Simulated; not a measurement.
# Na2AgSbF6: normal modes, part 2 of 3

Aim: for Na2AgSbF6, relax the cell and get the zone-centre phonons.

DFT PBEsol, scalar-relativistic, plane waves, PAW.

## 3. Relaxing cell and atoms

input.yaml: that of step 2 with these lines changed.

```diff
@@ -19,3 +19,3 @@
 kpoints:
-  mp_grid: { grid: [4, 4, 4] }
+  mp_grid: { grid: [6, 6, 6] }
 hamiltonian:
@@ -23,3 +23,3 @@
 scf:
-  occupations: { method: gaussian, width: 0.1 }
+  occupations: { method: gaussian, width: 0.02 }
 output:
@@ -28 +28,6 @@
   eigenvalues: true
+relax:
+  adjacent_minimum: "off"
+  f_tol: 0.005
+  max_steps: 80
+  cell: { stress_tol: 0.05 }
```

Launch:

```console
$ dft run input.yaml --threads 2 --pin off --max-ram 5120MiB --backend cpu --events-out ev --progress --plain --runs-dir out
```

The program printed:

```text
Warning: RAYON_NUM_THREADS=2 ignored (pool sized by the plan → 2); use --threads N
Engine: dft, aarch64-unknown-linux-gnu
Pseudopotentials: kind: paw
Pseudopotential: Na, paw, valence charge 9, recommended cutoff 420 eV (normal), Na.paw
Pseudopotential: Ag, paw, valence charge 19, recommended cutoff 420 eV (normal), Ag.paw
Pseudopotential: Sb, paw, valence charge 15, recommended cutoff 420 eV (normal), Sb.paw
Pseudopotential: F, paw, valence charge 7, recommended cutoff 420 eV (normal), F.paw
Functional definition: PBEsol
  exchange = pbesol_x
  correlation = pbesol_c
Crystal: 10 atoms, lattice volume = 191.053 Å³
Basis set: ecut = 420 eV, 3719 PW (Γ), exchange–correlation on 90×90×90 points (8 copies of the dense FFT grid, shifted against one another)
Bands: 57, of which v1, the nominal top of the filled ones, is band 47 counted from 1 (46 counted from 0)
Symmetry: 48 space group operations
Space group: Fm-3m (ITA 225), of the structure as read, at distance tolerance 5.8e-5 Å
k-points: 16 of 216
Non-local potential: Na, projectors of the file, l = 0: 3, l = 1: 2, l = 2: 1
Non-local potential: Ag, projectors of the file, l = 0: 3, l = 1: 2, l = 2: 2, l = 3: 1
Non-local potential: Sb, projectors of the file, l = 0: 2, l = 1: 2, l = 2: 2, l = 3: 2
Non-local potential: F, projectors of the file, l = 0: 2, l = 1: 2, l = 2: 1
PAW form: soft (Blöchl's): semilocal exchange-correlation on the pseudo side does not see the compensation charge
PAW frozen core: Na, regenerated for the run's functional, and the local potential with it (the file was generated under x = pbe(κ = 0.804, μ = 0.2195149727645171), c = pbe(β = 0.06672455060314922))
PAW frozen core: Ag, regenerated for the run's functional, and the local potential with it (the file was generated under x = pbe(κ = 0.804, μ = 0.2195149727645171), c = pbe(β = 0.06672455060314922))
PAW frozen core: Sb, regenerated for the run's functional, and the local potential with it (the file was generated under x = pbe(κ = 0.804, μ = 0.2195149727645171), c = pbe(β = 0.06672455060314922))
PAW frozen core: F, regenerated for the run's functional, and the local potential with it (the file was generated under x = pbe(κ = 0.804, μ = 0.2195149727645171), c = pbe(β = 0.06672455060314922))
PAW one-centre angular grid: Na, 110 points (default); XC on 64 Gauss nodes
PAW one-centre angular grid: Ag, 590 points (default); XC on 64 Gauss nodes
PAW one-centre angular grid: Sb, 590 points (default); XC on 64 Gauss nodes
PAW one-centre angular grid: F, 110 points (default); XC on 64 Gauss nodes
Initial density: superposition of atomic densities (neutral atoms: chi_scale 0, normalization atom), corrected by the library's trained network
Initial wavefunctions: pseudopotential atomic-orbital guess
Functional: x = pbesol(κ = 0.804, μ = 0.12345679012345678), c = pbesol(β = 0.046)
SCF iter   1: F=—  HF=-21687.737116 eV  |F-HF|=—  |Δ(HF+E_count)|=         —  Δρ=1.17e-2  dr2=1.77e-1  ethr=1.77e-3  ⟨swp⟩=5.9  Hψ=3404  notcnv=0  defer=5
preconditioner: auto → Resta (q_TF=auto, 2.424 Å⁻¹)  ε∞=3.1  [insulator: Δε(μ)=1.568 eV  Ē_g=15.782 eV  σ=0.020 eV  W_gap=1.00  n_scr=58 (ndim 8)  ℏωp=22.8 eV  f_vac=0.315  D(μ)=0.00/eV (n_scr^D=0)  ε∞_Penn≈3.1]
SCF iter   2: F=—  HF=-21687.691791 eV  |F-HF|=—  |Δ(HF+E_count)|=   4.53e-2  Δρ=3.43e-3  dr2=1.13e-2  ethr=1.88e-4  ⟨swp⟩=2.1  Hψ=1634  notcnv=0  defer=63
SCF iter   3: F=—  HF=-21687.689242 eV  |F-HF|=—  |Δ(HF+E_count)|=   2.55e-3  Δρ=8.35e-4  dr2=1.44e-3  ethr=1.20e-5  ⟨swp⟩=2.0  Hψ=1364  notcnv=0  defer=63
SCF iter   4: F=—  HF=-21687.689160 eV  |F-HF|=—  |Δ(HF+E_count)|=   8.15e-5  Δρ=2.44e-4  dr2=8.83e-5  ethr=1.53e-6  ⟨swp⟩=2.0  Hψ=1265  notcnv=0  defer=63
SCF iter   5: F=—  HF=-21687.689292 eV  |F-HF|=—  |Δ(HF+E_count)|=   1.31e-4  Δρ=6.45e-5  dr2=7.85e-6  ethr=9.40e-8  ⟨swp⟩=2.0  Hψ=1600  notcnv=0  defer=63
SCF iter   6: F=—  HF=-21687.689293 eV  |F-HF|=—  |Δ(HF+E_count)|=   1.36e-6  Δρ=2.18e-5  dr2=1.03e-6  ethr=8.35e-9  ⟨swp⟩=2.0  Hψ=1600  notcnv=0  defer=63
SCF iter   7: F=—  HF=-21687.689294 eV  |F-HF|=—  |Δ(HF+E_count)|=   8.27e-7  Δρ=5.58e-6  dr2=1.02e-7  ethr=1.10e-9  ⟨swp⟩=2.0  Hψ=1585  notcnv=0  defer=63
SCF iter   8: F=-21687.689294 eV  HF=-21687.689294 eV  |F-HF|=1.12e-8  |Δ(HF+E_count)|=   1.17e-7  Δρ=2.13e-6  dr2=1.07e-8  ethr=1.06e-10  ⟨swp⟩=10.4  Hψ=3889  notcnv=0
SCF 1 converged in 8 iterations: F = -21687.689294 eV  dr2 = 1.07e-8
relax step   1: F+E_penalty+E_count = -21687.68929392 eV  Δ(F+E_penalty+E_count) = +0.000e0 eV  max|allowed force component| = 1.318e-2 eV/Å  Δτ_max = 0.0000 Å  P = -1.784 GPa  Ω = 191.053 Å³  (8 SCF iters, dr2 threshold 1.00e-7 eV, accepted)
Crystal: 10 atoms, lattice volume = 183.824 Å³
Basis set: ecut = 420 eV, 3647 PW (Γ), exchange–correlation on 90×90×90 points (8 copies of the dense FFT grid, shifted against one another)
Initial density: handed on by an earlier stage of this run
Initial wavefunctions: those handed on with the density
iter 1 solved again at ethr=4.36e-5 eV; its pass at ethr=3.10e-3 eV (dr2=4.09e-2 eV) is discarded
SCF iter   1: F=—  HF=-21687.769290 eV  |F-HF|=—  |Δ(HF+E_count)|=         —  Δρ=4.36e-3  dr2=4.04e-2  ethr=4.36e-5  ⟨swp⟩=2.6  Hψ=3871  notcnv=0
preconditioner: auto → Resta (q_TF=auto, 2.440 Å⁻¹)  ε∞=3.1  [insulator: Δε(μ)=1.552 eV  Ē_g=16.050 eV  σ=0.020 eV  W_gap=1.00  n_scr=58 (ndim 8)  ℏωp=23.2 eV  f_vac=0.301  D(μ)=0.00/eV (n_scr^D=0)  ε∞_Penn≈3.1]
SCF iter   2: F=—  HF=-21687.756756 eV  |F-HF|=—  |Δ(HF+E_count)|=   1.25e-2  Δρ=2.32e-3  dr2=5.19e-3  ethr=4.29e-5  ⟨swp⟩=3.0  Hψ=1463  notcnv=0
SCF iter   3: F=—  HF=-21687.755133 eV  |F-HF|=—  |Δ(HF+E_count)|=   1.62e-3  Δρ=9.38e-4  dr2=1.62e-3  ethr=5.52e-6  ⟨swp⟩=2.4  Hψ=1460  notcnv=0  defer=17
SCF iter   4: F=—  HF=-21687.754461 eV  |F-HF|=—  |Δ(HF+E_count)|=   6.72e-4  Δρ=2.70e-4  dr2=1.31e-4  ethr=1.73e-6  ⟨swp⟩=2.1  Hψ=1231  notcnv=0  defer=17
SCF iter   5: F=—  HF=-21687.754554 eV  |F-HF|=—  |Δ(HF+E_count)|=   9.25e-5  Δρ=1.06e-4  dr2=1.82e-5  ethr=1.40e-7  ⟨swp⟩=2.2  Hψ=1354  notcnv=0  defer=17
SCF iter   6: F=—  HF=-21687.754561 eV  |F-HF|=—  |Δ(HF+E_count)|=   6.85e-6  Δρ=3.02e-5  dr2=1.41e-6  ethr=1.94e-8  ⟨swp⟩=2.0  Hψ=1486  notcnv=0  defer=17
SCF iter   7: F=-21687.754562 eV  HF=-21687.754562 eV  |F-HF|=1.64e-7  |Δ(HF+E_count)|=   1.32e-6  Δρ=6.11e-6  dr2=5.76e-8  ethr=1.06e-9  ⟨swp⟩=9.0  Hψ=3902  notcnv=0
SCF 2 converged in 7 iterations: F = -21687.754562 eV  dr2 = 5.76e-8
relax step   2: F+E_penalty+E_count = -21687.75456229 eV  Δ(F+E_penalty+E_count) = -6.527e-2 eV  max|allowed force component| = 2.572e-2 eV/Å  Δτ_max = 0.0131 Å  P = -0.107 GPa  Ω = 183.824 Å³  energy of the carried Pulay correction = +1.980e-2 eV  (7 SCF iters, dr2 threshold 1.00e-6 eV, accepted)
Crystal: 10 atoms, lattice volume = 183.172 Å³
Basis set: ecut = 420 eV, 3527 PW (Γ), exchange–correlation on 90×90×90 points (8 copies of the dense FFT grid, shifted against one another)
iter 1 solved again at ethr=5.20e-7 eV; its pass at ethr=3.10e-3 eV (dr2=4.89e-4 eV) is discarded
SCF iter   1: F=—  HF=-21687.756824 eV  |F-HF|=—  |Δ(HF+E_count)|=         —  Δρ=5.97e-4  dr2=4.43e-4  ethr=5.20e-7  ⟨swp⟩=2.5  Hψ=3681  notcnv=0
preconditioner: auto → Resta (q_TF=auto, 2.441 Å⁻¹)  ε∞=3.1  [insulator: Δε(μ)=1.511 eV  Ē_g=16.065 eV  σ=0.020 eV  W_gap=1.00  n_scr=58 (ndim 8)  ℏωp=23.3 eV  f_vac=0.302  D(μ)=0.00/eV (n_scr^D=0)  ε∞_Penn≈3.1]
SCF iter   2: F=—  HF=-21687.756705 eV  |F-HF|=—  |Δ(HF+E_count)|=   1.18e-4  Δρ=3.09e-4  dr2=6.29e-5  ethr=4.71e-7  ⟨swp⟩=2.0  Hψ=1267  notcnv=0
SCF iter   3: F=—  HF=-21687.756680 eV  |F-HF|=—  |Δ(HF+E_count)|=   2.59e-5  Δρ=1.32e-4  dr2=1.56e-5  ethr=6.69e-8  ⟨swp⟩=2.0  Hψ=1171  notcnv=0
SCF iter   4: F=—  HF=-21687.756809 eV  |F-HF|=—  |Δ(HF+E_count)|=   1.29e-4  Δρ=2.46e-5  dr2=1.19e-6  ethr=1.66e-8  ⟨swp⟩=2.3  Hψ=1368  notcnv=0
SCF iter   5: F=—  HF=-21687.756809 eV  |F-HF|=—  |Δ(HF+E_count)|=   1.07e-8  Δρ=1.21e-5  dr2=2.33e-7  ethr=1.27e-9  ⟨swp⟩=2.0  Hψ=1257  notcnv=0
SCF iter   6: F=-21687.756809 eV  HF=-21687.756809 eV  |F-HF|=1.40e-8  |Δ(HF+E_count)|=   1.79e-8  Δρ=3.77e-6  dr2=1.51e-8  ethr=4.40e-11  ⟨swp⟩=3.1  Hψ=3229  notcnv=0
SCF 3 converged in 6 iterations: F = -21687.756809 eV  dr2 = 1.51e-8
relax step   3: F+E_penalty+E_count = -21687.75680889 eV  Δ(F+E_penalty+E_count) = -2.247e-3 eV  max|allowed force component| = 3.292e-3 eV/Å  Δτ_max = 0.0033 Å  P = +0.009 GPa  Ω = 183.172 Å³  energy of the carried Pulay correction = +2.163e-2 eV  (6 SCF iters, dr2 threshold 4.13e-8 eV, accepted)
Initial wavefunctions: pseudopotential atomic-orbital guess (no wavefunctions were taken with the density)
iter 1 solved again at ethr=9.14e-8 eV; its pass at ethr=3.10e-3 eV (dr2=8.59e-5 eV) is discarded
SCF iter   1: F=—  HF=-21687.739877 eV  |F-HF|=—  |Δ(HF+E_count)|=         —  Δρ=3.33e-4  dr2=2.94e-5  ethr=9.14e-8  ⟨swp⟩=3.4  Hψ=6025  notcnv=0
preconditioner: auto → Resta (q_TF=auto, 2.441 Å⁻¹)  ε∞=3.1  [insulator: Δε(μ)=1.508 eV  Ē_g=16.066 eV  σ=0.020 eV  W_gap=1.00  n_scr=58 (ndim 8)  ℏωp=23.3 eV  f_vac=0.301  D(μ)=0.00/eV (n_scr^D=0)  ε∞_Penn≈3.1]
SCF iter   2: F=—  HF=-21687.739900 eV  |F-HF|=—  |Δ(HF+E_count)|=   2.27e-5  Δρ=1.44e-4  dr2=9.13e-6  ethr=3.12e-8  ⟨swp⟩=2.0  Hψ=1390  notcnv=0
SCF iter   3: F=—  HF=-21687.739904 eV  |F-HF|=—  |Δ(HF+E_count)|=   4.77e-6  Δρ=6.84e-5  dr2=1.04e-6  ethr=9.72e-9  ⟨swp⟩=2.0  Hψ=1076  notcnv=0
SCF iter   4: F=—  HF=-21687.740024 eV  |F-HF|=—  |Δ(HF+E_count)|=   1.20e-4  Δρ=2.20e-6  dr2=6.28e-9  ethr=1.10e-9  ⟨swp⟩=2.0  Hψ=1359  notcnv=0
SCF iter   5: F=—  HF=-21687.740024 eV  |F-HF|=—  |Δ(HF+E_count)|=   4.13e-9  Δρ=9.30e-7  dr2=1.04e-9  ethr=6.68e-12  ⟨swp⟩=2.0  Hψ=1664  notcnv=0
SCF iter   6: F=-21687.740024 eV  HF=-21687.740024 eV  |F-HF|=8.00e-11  |Δ(HF+E_count)|=  1.89e-10  Δρ=2.10e-7  dr2=6.93e-11  ethr=1.00e-12  ⟨swp⟩=3.5  Hψ=3903  notcnv=0
SCF 4 converged in 6 iterations: F = -21687.740024 eV  dr2 = 6.93e-11
relax step   4: F+E_penalty+E_count = -21687.74002436 eV  Δ(F+E_penalty+E_count) = +1.678e-2 eV  max|allowed force component| = 3.780e-3 eV/Å  Δτ_max = 0.0000 Å  P = -0.180 GPa  Ω = 183.172 Å³  stress off target by 1.80e-1 GPa  SCF on the basis re-selected at this cell (its energy is not comparable with the rows above)  (6 SCF iters)
basis re-selected at this cell: Δ(F+E_penalty+E_count) = +1.678e-2 eV, ΔP = -0.189 GPa vs the last step (what re-selecting the basis moved, of the pressure what is left beyond the Pulay correction that the steps carried, after the strain that the cell walked since its last selection, with what the two solves' SCF thresholds leave and, on support functions, any second-order correction that the steps lacked; it is no measure of the basis error at this ecutwfc). This SCF's stress stands 1.80e-1 GPa from its target on what of the cell is left free (relax.cell.stress_tol is 5.00e-2 GPa) and its largest allowed force component is 3.78e-3 eV/Å (relax.f_tol is 5.00e-3 eV/Å): not within both, so this SCF does not close the relaxation
Crystal: 10 atoms, lattice volume = 182.491 Å³
iter 1 solved again at ethr=4.72e-7 eV; its pass at ethr=3.10e-3 eV (dr2=4.44e-4 eV) is discarded
SCF iter   1: F=—  HF=-21687.742289 eV  |F-HF|=—  |Δ(HF+E_count)|=         —  Δρ=3.99e-4  dr2=3.66e-4  ethr=4.72e-7  ⟨swp⟩=2.2  Hψ=3511  notcnv=0
preconditioner: auto → Resta (q_TF=auto, 2.443 Å⁻¹)  ε∞=3.1  [insulator: Δε(μ)=1.501 eV  Ē_g=16.085 eV  σ=0.020 eV  W_gap=1.00  n_scr=58 (ndim 8)  ℏωp=23.3 eV  f_vac=0.300  D(μ)=0.00/eV (n_scr^D=0)  ε∞_Penn≈3.1]
SCF iter   2: F=—  HF=-21687.742175 eV  |F-HF|=—  |Δ(HF+E_count)|=   1.14e-4  Δρ=2.20e-4  dr2=4.84e-5  ethr=3.89e-7  ⟨swp⟩=2.0  Hψ=1259  notcnv=0
SCF iter   3: F=—  HF=-21687.742286 eV  |F-HF|=—  |Δ(HF+E_count)|=   1.11e-4  Δρ=8.55e-5  dr2=1.55e-5  ethr=5.15e-8  ⟨swp⟩=2.9  Hψ=1754  notcnv=0
SCF iter   4: F=—  HF=-21687.742280 eV  |F-HF|=—  |Δ(HF+E_count)|=   6.64e-6  Δρ=2.75e-5  dr2=1.27e-6  ethr=1.65e-8  ⟨swp⟩=2.6  Hψ=1527  notcnv=0
SCF iter   5: F=—  HF=-21687.742279 eV  |F-HF|=—  |Δ(HF+E_count)|=   1.27e-7  Δρ=1.03e-5  dr2=1.73e-7  ethr=1.35e-9  ⟨swp⟩=2.1  Hψ=1399  notcnv=0
SCF iter   6: F=-21687.742279 eV  HF=-21687.742279 eV  |F-HF|=9.08e-9  |Δ(HF+E_count)|=   6.45e-8  Δρ=2.81e-6  dr2=1.16e-8  ethr=8.61e-11  ⟨swp⟩=5.1  Hψ=3223  notcnv=0
SCF 5 converged in 6 iterations: F = -21687.742279 eV  dr2 = 1.16e-8
relax step   5: F+E_penalty+E_count = -21687.74227950 eV  Δ(F+E_penalty+E_count) = -2.255e-3 eV  max|allowed force component| = 4.175e-4 eV/Å  Δτ_max = 0.0010 Å  P = +0.003 GPa  Ω = 182.491 Å³  energy of the carried Pulay correction = +1.888e-3 eV  (6 SCF iters, dr2 threshold 8.10e-8 eV, accepted)
iter 1 solved again at ethr=1.02e-7 eV; its pass at ethr=3.10e-3 eV (dr2=9.57e-5 eV) is discarded
SCF iter   1: F=—  HF=-21687.740817 eV  |F-HF|=—  |Δ(HF+E_count)|=         —  Δρ=2.48e-5  dr2=1.72e-7  ethr=1.02e-7  ⟨swp⟩=3.1  Hψ=6010  notcnv=0
preconditioner: auto → Resta (q_TF=auto, 2.443 Å⁻¹)  ε∞=3.1  [insulator: Δε(μ)=1.497 eV  Ē_g=16.086 eV  σ=0.020 eV  W_gap=1.00  n_scr=58 (ndim 8)  ℏωp=23.3 eV  f_vac=0.300  D(μ)=0.00/eV (n_scr^D=0)  ε∞_Penn≈3.1]
SCF iter   2: F=—  HF=-21687.740937 eV  |F-HF|=—  |Δ(HF+E_count)|=   1.20e-4  Δρ=1.08e-5  dr2=6.11e-8  ethr=1.83e-10  ⟨swp⟩=2.2  Hψ=1514  notcnv=0
SCF iter   3: F=—  HF=-21687.740937 eV  |F-HF|=—  |Δ(HF+E_count)|=   3.06e-8  Δρ=5.22e-6  dr2=7.56e-9  ethr=6.50e-11  ⟨swp⟩=2.1  Hψ=1099  notcnv=0
SCF iter   4: F=—  HF=-21687.740937 eV  |F-HF|=—  |Δ(HF+E_count)|=   1.18e-8  Δρ=3.33e-7  dr2=2.27e-10  ethr=8.04e-12  ⟨swp⟩=2.1  Hψ=1360  notcnv=0
SCF iter   5: F=-21687.740937 eV  HF=-21687.740937 eV  |F-HF|=8.73e-11  |Δ(HF+E_count)|=  3.17e-10  Δρ=1.73e-7  dr2=5.40e-11  ethr=1.00e-12  ⟨swp⟩=5.9  Hψ=3408  notcnv=0
SCF 6 converged in 5 iterations: F = -21687.740937 eV  dr2 = 5.40e-11
relax step   6: F+E_penalty+E_count = -21687.74093691 eV  Δ(F+E_penalty+E_count) = +1.343e-3 eV  max|allowed force component| = 3.339e-4 eV/Å  Δτ_max = 0.0000 Å  P = -0.008 GPa  Ω = 182.491 Å³  stress off target by 7.79e-3 GPa  SCF on the basis re-selected at this cell (its energy is not comparable with the rows above)  (5 SCF iters)
basis re-selected at this cell: Δ(F+E_penalty+E_count) = +1.343e-3 eV, ΔP = -0.011 GPa vs the last step (what re-selecting the basis moved, of the pressure what is left beyond the Pulay correction that the steps carried, after the strain that the cell walked since its last selection, with what the two solves' SCF thresholds leave and, on support functions, any second-order correction that the steps lacked; it is no measure of the basis error at this ecutwfc). This SCF's stress stands 7.79e-3 GPa from its target on what of the cell is left free (relax.cell.stress_tol is 5.00e-2 GPa) and its largest allowed force component is 3.34e-4 eV/Å (relax.f_tol is 5.00e-3 eV/Å): within both
SCF converged after 5 iterations
Free energy (F): -21687.740937 eV
Harris-Foulkes:  -21687.740937 eV  (|F-HF|=8.73e-11)
Internal energy: -21687.740937 eV  (E = F + TS)
E sigma→0 (E₀):  -21687.740937 eV
Fermi energy:    5.539620 eV
--- Per-component energies (eV) ---
  E_band       = -1361.204408
  E_kinetic    = 2211.388887
  E_local      = -12065.614182  (includes V_loc(G=0)·N_el)
  E_nonlocal   = 1124.023251
  E_hartree    = 4891.283254
  E_xc         = -867.033651
  E_vxc        = -1034.669520  (∫ρ·V_xc dr)
  E_paw        = -10003.633468  (= ΣΔE_a)
  E_vpaw       = -1378.911939  (= ΣTr[D̂ρ^β])
  E_aug_tail   = 0.012491  (compensation charges beyond the density's cutoff)
  E_ewald      = -6979.186159
  E_core_change = 1.018639  (= ΣΔE_core)
  E_smearing   = -0.000000  (= −TS)
  E_closure    = -0.000000  (closes the sum)
  Σ components = -21687.740937   (vs F -21687.740937, Δ=0.00e0)
--- Forces (eV/Å), atoms counted from 1 ---
  atom   1  Na    -0.00000000    -0.00000000    -0.00000000
  atom   2  Na     0.00000000     0.00000000     0.00000000
  atom   3  Ag     0.00000000    -0.00000000    -0.00000000
  atom   4  Sb    -0.00000000    -0.00000000    -0.00000000
  atom   5  F      0.00033387    -0.00000000    -0.00000000
  atom   6  F      0.00000000     0.00000000     0.00033387
  atom   7  F     -0.00033387     0.00000000     0.00000000
  atom   8  F      0.00000000     0.00033387     0.00000000
  atom   9  F     -0.00000000    -0.00033387    -0.00000000
  atom  10  F      0.00000000    -0.00000000    -0.00033387
  max |Σ_I F_I| component: 4.43e-18 eV/Å
--- Stress (GPa, compression-positive) ---
       -0.007790       0.000000       0.000000
        0.000000      -0.007790       0.000000
        0.000000       0.000000      -0.007790
  P = ⅓ Tr σ = -0.0078 GPa (-0.078 kbar)
--- Band table (eV; the first three rows and the last of 16) ---
  k-point 0: bands = ["-84.7878", "-48.3746", "-48.3746", "-48.3746", "-48.2164", "-48.2163", "-25.0122", "-25.0122", "-24.9117", "-24.9117", "-24.9117", "-20.2777", "-20.2777", "-20.2777", "-20.2762", "-20.2762", "-20.2762", "-19.0088", "-18.6466", "-18.6466", "-18.6466", "-18.3793", "-18.3793", "-5.5972", "-2.0553", "-2.0553", "-2.0553", "-0.9556", "-0.9556", "-0.8391", "-0.8391", "-0.8391", "0.1116", "0.1116", "0.1116", "0.1520", "0.1520", "0.1520", "0.5433", "0.5433", "0.5433", "2.2463", "2.7069", "2.7069", "2.7069", "3.6668", "3.6668", "6.6354", "8.2446", "8.2446", "8.2446", "9.1414", "10.5573", "11.3287", "11.3287", "11.3287", "12.4224"]
  k-point 1: bands = ["-84.7878", "-48.3746", "-48.3746", "-48.3746", "-48.2164", "-48.2163", "-25.0123", "-25.0123", "-24.9117", "-24.9117", "-24.9117", "-20.2780", "-20.2777", "-20.2777", "-20.2768", "-20.2764", "-20.2764", "-18.9947", "-18.6610", "-18.6444", "-18.6444", "-18.3816", "-18.3816", "-5.5549", "-2.1432", "-2.0749", "-2.0749", "-0.8866", "-0.8866", "-0.8138", "-0.7852", "-0.7852", "-0.0526", "0.0625", "0.0625", "0.1383", "0.1383", "0.1735", "0.4973", "0.4973", "0.5191", "2.5220", "2.7121", "2.7171", "2.7171", "3.5830", "3.5830", "6.6098", "8.1535", "8.3897", "8.3897", "9.1440", "10.4854", "11.3212", "11.3212", "11.4967", "11.8572"]
  k-point 2: bands = ["-84.7878", "-48.3746", "-48.3746", "-48.3746", "-48.2163", "-48.2163", "-25.0123", "-25.0123", "-24.9117", "-24.9117", "-24.9117", "-20.2786", "-20.2779", "-20.2776", "-20.2776", "-20.2768", "-20.2768", "-18.9622", "-18.6940", "-18.6397", "-18.6397", "-18.3861", "-18.3861", "-5.4649", "-2.3225", "-2.1095", "-2.1095", "-0.7436", "-0.7436", "-0.7328", "-0.6211", "-0.6211", "-0.3442", "-0.1277", "-0.1277", "0.1448", "0.1448", "0.2293", "0.4034", "0.4034", "0.4598", "2.7034", "2.7348", "2.7348", "3.0671", "3.4274", "3.4274", "6.4444", "7.9783", "8.6839", "8.6839", "9.3409", "10.4580", "11.0073", "11.0073", "11.8407", "11.9119"]
  k-point 15: bands = ["-84.7878", "-48.3746", "-48.3746", "-48.3746", "-48.2163", "-48.2163", "-25.0125", "-25.0122", "-24.9117", "-24.9117", "-24.9117", "-20.2810", "-20.2798", "-20.2785", "-20.2769", "-20.2760", "-20.2759", "-18.9352", "-18.6625", "-18.6507", "-18.6483", "-18.4301", "-18.3822", "-5.4480", "-2.1712", "-1.9213", "-1.8738", "-1.1660", "-0.8083", "-0.8042", "-0.5830", "-0.2052", "-0.1697", "-0.1602", "-0.1191", "-0.0522", "-0.0453", "0.0535", "0.0698", "0.2658", "0.4683", "2.1365", "2.7275", "2.7683", "2.7922", "3.5158", "4.6982", "7.4086", "7.4505", "7.7828", "9.2312", "9.4244", "9.8813", "10.2680", "11.4594", "11.8218", "12.1487"]
--- Relaxed structure (4 steps of the walk, 4 accepted, 2 SCFs on fresh bases) ---
  F+E_penalty+E_count = -21687.74093691 eV   max|allowed force component| = 3.339e-4 eV/Å   (the final SCF, on the basis selected at the relaxed cell)
  cell:  # Å, volume = 182.4915 Å³
    - [-9.840437238529607e-34, 4.501986734265628, 4.501986734265628]
    - [4.501986734265628, -6.870790725607646e-34, 4.501986734265628]
    - [4.501986734265628, 4.501986734265628, -1.8709569183288498e-34]
  atoms:
    - { symbol: Na, position: [0.75, 0.75, 0.75] }
    - { symbol: Na, position: [0.25, 0.25, 0.25] }
    - { symbol: Ag, position: [0.5, 0.5, 0.5] }
    - { symbol: Sb, position: [-2.063423974074826e-19, 7.589605421884419e-20, 8.063955760752209e-20] }
    - { symbol: F, position: [0.7602568897635477, 0.23974311023645234, 0.23974311023645234] }
    - { symbol: F, position: [0.23974311023645234, 0.23974311023645234, 0.7602568897635477] }
    - { symbol: F, position: [0.23974311023645245, 0.7602568897635475, 0.7602568897635475] }
    - { symbol: F, position: [0.23974311023645234, 0.7602568897635477, 0.23974311023645234] }
    - { symbol: F, position: [0.7602568897635477, 0.23974311023645234, 0.7602568897635478] }
    - { symbol: F, position: [0.7602568897635477, 0.7602568897635477, 0.23974311023645234] }
```

It took 31 s on 2 threads of Arm Neoverse V1, shared host; peak memory 0.57 GiB.

Relaxation path:

| step | E - E(step 1) (eV/cell) | largest force component (eV/Å) | pressure (GPa) | volume (Å³) |
| --- | --- | --- | --- | --- |
| 1 | 0.0000 | 0.0132 | -1.78 | 191.05 |
| 2 | -0.0653 | 0.0257 | -0.11 | 183.82 |
| 3 | -0.0675 | 0.0033 | 0.01 | 183.17 |
| 4 | -0.0507 | 0.0038 | -0.18 | 183.17 |
| 5 | -0.0530 | 0.0004 | 0.00 | 182.49 |
| 6 | -0.0516 | 0.0003 | -0.01 | 182.49 |

Step 1 is the start. Steps 4, 6 each repeat the geometry before them on a plane-wave basis chosen anew, so the energy can jump there without any move.

Lengths and angles in the start's conventional setting:

|  | before | after | change |
| --- | --- | --- | --- |
| a (Å) | 9.143 | 9.004 | -1.5 % |
| b (Å) | 9.143 | 9.004 | -1.5 % |
| c (Å) | 9.143 | 9.004 | -1.5 % |
| volume (Å³/atom) | 19.11 | 18.25 | -4.5 % |
| shortest distance (Å) | 2.175 | 2.159 | -0.7 % |
| space group (0.01 Å) | Fm-3m | Fm-3m | same |

The run keeps the 48 symmetry operations of the start, so it could not have lowered the symmetry.

[end of part 2 of 3]
